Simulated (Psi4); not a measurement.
**Br2 (bromine), step by step**

Aim: a geometry optimisation (SVWN-RPA/3-21G), then the harmonic vibrations, then the excited states (TDA-SVWN-RPA/3-21G) of Br2 (bromine). Input form: a Python script.

The results are computed with Psi4 1.11.

**The experiment to reproduce.**

From Huber and Herzberg, Constants of Diatomic Molecules, for the gas: bond length 2.28105 Å.

The runs below are set against these values where they give the same quantity.

**1. The system as given**

Br2 has 2 atoms, charge 0, and is taken as a singlet. As SMILES, `BrBr`. The shape is that of a GFN2-xTB optimisation. The run starts from this shape.

Bond lengths: Br1–Br2 2.282 Å.

**2. A geometry optimisation at SVWN-RPA/3-21G (density fitting) (run 1)**

File br2.xyz:

```xyz
2
Br2
Br     0.973120    -0.325440     0.498590
Br    -0.973120     0.325440    -0.498590
```

File calc.py:

```python
import psi4

psi4.set_memory('1600 MB')
psi4.set_num_threads(1)
psi4.set_output_file('br2.out', False)

with open('br2.xyz') as f:
    atoms = ''.join(f.readlines()[2:])
geom = psi4.geometry('0 1\n' + atoms + '')

psi4.set_options(dict(reference='rks', geom_maxiter=60))

e_tot, wfn = psi4.optimize("svwn/3-21G", molecule=geom, return_wfn=True)
print(f'svwn/3-21G energy: {e_tot:.10f} Eh')
print(geom.to_string(dtype='xyz', units='Angstrom'))
```

Started as:

```sh
$ python calc.py
```

br2.out:

```text
[...]
  Running in d2h symmetry.
[...]
  Nuclear repulsion =  284.112838916209910
[...]
  Multiplicity = 1
[...]
  Nalpha       = 35
  Nbeta        = 35
[...]
    Number of basis functions: 46
[...]
   @DF-RKS iter   1: -5117.75237004853443   -2.33075e+00   3.08073e-02 ADIIS/DIIS
[...]
   @DF-RKS iter   5: -5117.89774360079991    1.81899e-12   1.01248e-10 DIIS
[...]
    Orbital Energies [Eh]
    ---------------------
    Doubly Occupied:
       1Ag  -476.913100     1B3u -476.913037     2B3u  -61.366579
       2Ag   -61.366553     3Ag   -55.112517     3B3u  -55.112214
       1B2g  -55.105291     1B1g  -55.105291     1B1u  -55.105134
       1B2u  -55.105134     4B3u   -8.340485     4Ag    -8.340458
       5B3u   -6.208639     5Ag    -6.208606     2B1g   -6.184772
       2B2g   -6.184772     2B2u   -6.184760     2B1u   -6.184760
       6B3u   -2.404514     6Ag    -2.403175     3B2g   -2.397252
       3B1g   -2.397252     3B1u   -2.397216     3B2u   -2.397216
       1B3g   -2.380170     1Au    -2.380170     7Ag    -2.380150
       7B3u   -2.380150     8Ag    -0.788986     8B3u   -0.696420
       9Ag    -0.407316     4B1u   -0.325069     4B2u   -0.325069
       4B2g   -0.263006     4B1g   -0.263006
[...]
  @DF-RKS Final Energy: -5117.89774360079991
   => Energetics <=
    Nuclear Repulsion Energy =            265.7561517222740690
    One-Electron Energy =               -7671.1918948457359875
    Two-Electron Energy =                2464.6816033002787663
    DFT Exchange-Correlation Energy =    -177.1436037776164483
    Empirical Dispersion Energy =           0.0000000000000000
    VV10 Nonlocal Energy =                  0.0000000000000000
    Total Energy =                      -5117.8977436007999131
[...]
 Multipole Moments:
 ------------------------------------------------------------------------------------
     Multipole            Electronic (a.u.)      Nuclear  (a.u.)        Total (a.u.)
 ------------------------------------------------------------------------------------
 L = 1.  Multiply by 2.5417464519 to convert [e a0] to [Debye]
 Dipole X            :          0.0000000            0.0000000            0.0000000
 Dipole Y            :          0.0000000            0.0000000            0.0000000
 Dipole Z            :          0.0000000            0.0000000            0.0000000
 Magnitude           :                                                    0.0000000
[...]
  -Total Gradient:
     Atom            X                  Y                   Z
    ------   -----------------  -----------------  -----------------
       1        0.000066621274     0.000000000000     0.000000000000
       2       -0.000066621274    -0.000000000000     0.000000000000
[...]
    Final optimized geometry and variables:
    Molecular point group: d2h
    Full point group: D_inf_h
    Geometry (in Angstrom), charge = 0, multiplicity = 1:
    BR           1.219618208026     0.000000000000     0.000000000000
    BR          -1.219618208026    -0.000000000000     0.000000000000
[...]
```

On the terminal:

```text
Optimizer: Optimization complete!
svwn/3-21G energy: -5117.8977436008 Eh
2
0 1 Br2
Br                    1.219618208026     0.000000000000     0.000000000000
Br                   -1.219618208026     0.000000000000     0.000000000000
```

Wall time 12 s (1 thread of Intel Xeon Platinum 8488C (Sapphire Rapids), shared host); peak memory 0.26 GiB.

Step by step:

```
step  energy from the first frame kept (eV)  largest force (eV/Å)
   0                                 0.0000                2.8461
   1                                -0.2008                0.1750
   2                                -0.2020                0.0481
   3                                -0.2021                0.0129
   4                                -0.2021                0.0034
```

After the run. Bond lengths: Br1–Br2 2.439 Å.

**3. The harmonic vibrations at SVWN-RPA/3-21G (density fitting) (run 2)**

File br2.py:

```python
import psi4

psi4.set_memory(1600000000)
psi4.set_num_threads(1)
psi4.core.set_output_file('output.dat', False)

m = psi4.geometry("""
0 1
Br
Br 1 2.439236
units angstrom
""")

psi4.set_options({
    'reference': 'rks',
    't': 600.0,
    'rotational_symmetry_number': 2,
})

result, w = psi4.frequencies("svwn/3-21G", return_wfn=True)
print(f'svwn/3-21G energy: {result:.10f} Eh')
print('wavenumbers / cm^-1:', w.frequencies().np.round(1))
for k, v in sorted(psi4.core.scalar_variables().items()):
    print(f'{k:45s} {v:18.10f}')
```

Started as:

```sh
$ python br2.py
```

output.dat:

```text
gradient() will perform analytic gradient computation.

   => Loading Basis Set <=

    Name: 3-21G
    Role: ORBITAL
    Keyword: BASIS

         ---------------------------------------------------------
                                   SCF
                              RKS Reference
                        1 Threads,   1525 MiB Core
         ---------------------------------------------------------

  ==> Geometry <==

    Molecular point group: d2h
    Full point group: D_inf_h

    Geometry (in Angstrom), charge = 0, multiplicity = 1:

       Center              X                  Y                   Z               Mass
    ------------   -----------------  -----------------  -----------------  -----------------
         BR           0.000000000000     0.000000000000    -1.219618000000    78.918337600000
         BR           0.000000000000     0.000000000000     1.219618000000    78.918337600000

  Running in d2h symmetry.

[... 143 lines left out ...]
   @DF-RKS iter   2: -5117.84341225274329   -8.54344e-02   1.62692e-02 DIIS/ADIIS
[... 5 lines left out ...]
  Energy and wave function converged.
[... 37 lines left out ...]
    DFT Exchange-Correlation Energy =    -177.1436038717083647
[... 19 lines left out ...]
 Dipole Z            :          0.0000000            0.0000000            0.0000000
[... 283 lines left out ...]
   @DF-RKS iter   2: -5117.84341225274329   -8.54344e-02   1.62692e-02 DIIS/ADIIS
[... 5 lines left out ...]
  Energy and wave function converged.
[... 37 lines left out ...]
    DFT Exchange-Correlation Energy =    -177.1436038717083647
[... 19 lines left out ...]
 Dipole Z            :          0.0000000            0.0000000            0.0000000
[... 52 lines left out ...]
   => Exchange Functionals <=

    1.0000         XC_LDA_X

   => Correlation Functionals <=

    1.0000   XC_LDA_C_VWN_RPA

   => LibXC Density Thresholds  <==

    XC_LDA_C_VWN_RPA:  1.00E-15
    XC_LDA_X:  1.00E-15

   => Molecular Quadrature <=

    Radial Scheme          =       TREUTLER
    Pruning Scheme         =           NONE
    Nuclear Scheme         =       TREUTLER

    Blocking Scheme        =         OCTREE
    BS radius alpha        =              1
    Pruning alpha          =              1
    Radial Points          =             75
    Spherical Points       =            302
    Total Points           =          38810
    Total Blocks           =            352
    Max Points             =            254
    Max Functions          =             41
    Weights Tolerance      =       1.00E-15

  ==> DFJKGrad: Density-Fitted SCF Gradients <==

    Gradient:                    2
    J tasked:                  Yes
    K tasked:                   No
    wK tasked:                  No
    Integrals threads:           1
    Memory [MiB]:             1144
    Schwarz Cutoff:          1E-12
    Fitting Condition:       1E-10

   => Auxiliary Basis Set <=

  Basis Set: (3-21G AUX)
    Blend: DEF2-UNIVERSAL-JKFIT
    Number of shells: 120
    Number of basis functions: 742
    Number of Cartesian functions: 742
    Spherical Harmonics?: false
    Max angular momentum: 5
```

The script printed:

```text
Traceback (most recent call last):
  File "br2.py", line 20, in <module>
    result, w = psi4.frequencies("svwn/3-21G", return_wfn=True)
RuntimeError: Engine::lmax_exceeded -- angular momentum limit exceeded
```

Run time: 9.6 s. Hardware: 1 thread of Intel Xeon Platinum 8488C (Sapphire Rapids), shared host; peak memory 0.28 GiB.

The run ended with an error.

**4. The excited states at TDA-SVWN-RPA/3-21G (density fitting, save jk yes) (run 3)**

File br2.xyz:

```xyz
2
Br2
Br     1.040337    -0.347919     0.533029
Br    -1.040337     0.347919    -0.533029
```

File run.py:

```python
import psi4

psi4.set_memory('1600 MB')
psi4.set_num_threads(1)
psi4.core.set_output_file('output.dat', False)

with open('br2.xyz') as f:
    atoms = ''.join(f.readlines()[2:])
m = psi4.geometry('0 1\n' + atoms + 'symmetry c1')

options = {'basis': '3-21G', 'reference': 'rks', 'save_jk': True}
psi4.set_options(options)

from psi4.driver.procrouting.response.scf_response import tdscf_excitations
energy_value, wavefunction = psi4.energy("svwn", molecule=m, return_wfn=True)
states = tdscf_excitations(wavefunction, states=4, tda=True)
for k, s in enumerate(states, 1):
    print(f"root {k}: {s['EXCITATION ENERGY'] * 27.211386:.4f} eV  f = {s['OSCILLATOR STRENGTH (LEN)']:.4f}  {s['SYMMETRY']}")
print('E =', round(energy_value, 9))
```

Started as:

```sh
$ python run.py
```

output.dat (excerpt; [...] marks lines left out):

```text
[...]
  Running in c1 symmetry.
[...]
  Nuclear repulsion =  265.756147646718659
[...]
  Multiplicity = 1
[...]
  Nalpha       = 35
  Nbeta        = 35
[...]
    Number of basis functions: 46
[...]
   @DF-RKS iter   1: -5117.75797782408426   -2.45110e+00   1.32541e-02 DIIS/ADIIS
[...]
   @DF-RKS iter   6: -5117.89774360076626   -1.39325e-08   4.87655e-08 DIIS
[...]
  @DF-RKS Final Energy: -5117.89774360076626
   => Energetics <=
    Nuclear Repulsion Energy =            265.7561476467186594
    One-Electron Energy =               -7671.1918165643082830
    Two-Electron Energy =                2464.6815265079080746
    DFT Exchange-Correlation Energy =    -177.1436011910842012
    Empirical Dispersion Energy =           0.0000000000000000
    VV10 Nonlocal Energy =                  0.0000000000000000
    Total Energy =                      -5117.8977436007662618
[...]
 Multipole Moments:
 ------------------------------------------------------------------------------------
     Multipole            Electronic (a.u.)      Nuclear  (a.u.)        Total (a.u.)
 ------------------------------------------------------------------------------------
 L = 1.  Multiply by 2.5417464519 to convert [e a0] to [Debye]
 Dipole X            :          0.0000000            0.0000000            0.0000000
 Dipole Y            :          0.0000000            0.0000000            0.0000000
 Dipole Z            :         -0.0000000            0.0000000           -0.0000000
 Magnitude           :                                                    0.0000000
[...]
**********                               WARNING                                **********
**********       The names of excited state variables changed between 1.5       **********
[...]
**********                               WARNING                                **********
**********  Length-gauge rotatory strengths are **NOT** gauge-origin invariant  **********
[...]
                                    Excitation Energy         Total Energy        Oscillator Strength             Rotatory Strength
[...]
Excited State    1 (1 A):   0.07437 au   612.69 nm f = 0.0000
[...]
Excited State    2 (1 A):   0.07437 au   612.69 nm f = 0.0000
[...]
Excited State    3 (1 A):   0.13226 au   344.50 nm f = 0.0000
[...]
Excited State    4 (1 A):   0.13226 au   344.50 nm f = 0.0000
[...]
```

On the terminal:

```text
root 1: 2.0236 eV  f = 0.0000  A
root 2: 2.0236 eV  f = 0.0000  A
root 3: 3.5990 eV  f = 0.0000  A
root 4: 3.5990 eV  f = 0.0000  A
E = -5117.897743601
```

Wall time 6.9 s (1 thread of Intel Xeon Platinum 8488C (Sapphire Rapids), shared host); peak memory 0.23 GiB.

The roots found:

```
excited state  energy (eV)  strength  label
            1        2.024    0.0000    A 1
            2        2.024    0.0000    A 1
            3        3.599    0.0000    A 1
            4        3.599    0.0000    A 1
```

**5. Results**

```
                                                              quantity                value
                        run 1, SVWN-RPA/3-21G: total energy at the end       -5117.89774 Eh
                                  run 1, SVWN-RPA/3-21G: dipole moment               0.00 D
                                    run 1, SVWN-RPA/3-21G: HOMO energy             -7.16 eV
                                    run 1, SVWN-RPA/3-21G: LUMO energy             -5.68 eV
                                  run 1, SVWN-RPA/3-21G: HOMO–LUMO gap              1.47 eV
                                    run 1, SVWN-RPA/3-21G: bond length              2.439 Å
          run 3, TDA-SVWN-RPA/3-21G: ground-state or mean-field energy       -5117.89774 Eh
 run 3, TDA-SVWN-RPA/3-21G: dipole moment (SVWN-RPA Kohn–Sham density)               0.00 D
  run 3, TDA-SVWN-RPA/3-21G: HOMO energy (SVWN-RPA Kohn–Sham orbitals)             -7.16 eV
  run 3, TDA-SVWN-RPA/3-21G: LUMO energy (SVWN-RPA Kohn–Sham orbitals)             -5.68 eV
run 3, TDA-SVWN-RPA/3-21G: HOMO–LUMO gap (SVWN-RPA Kohn–Sham orbitals)              1.47 eV
                   run 3, TDA-SVWN-RPA/3-21G: lowest excitation energy              2.02 eV
                                                 run 2, SVWN-RPA/3-21G  no result (crashed)
```

What this shows: The optimisation (run 1, SVWN-RPA/3-21G) took 5 steps and changed the energy by -0.202 eV. At SVWN-RPA/3-21G: Experiment gives 2.281 Å for the bond length (Huber and Herzberg, Constants of Diatomic Molecules), so the computed value is 0.158 Å (7 %) too high. 1 of the 3 runs did not end normally.
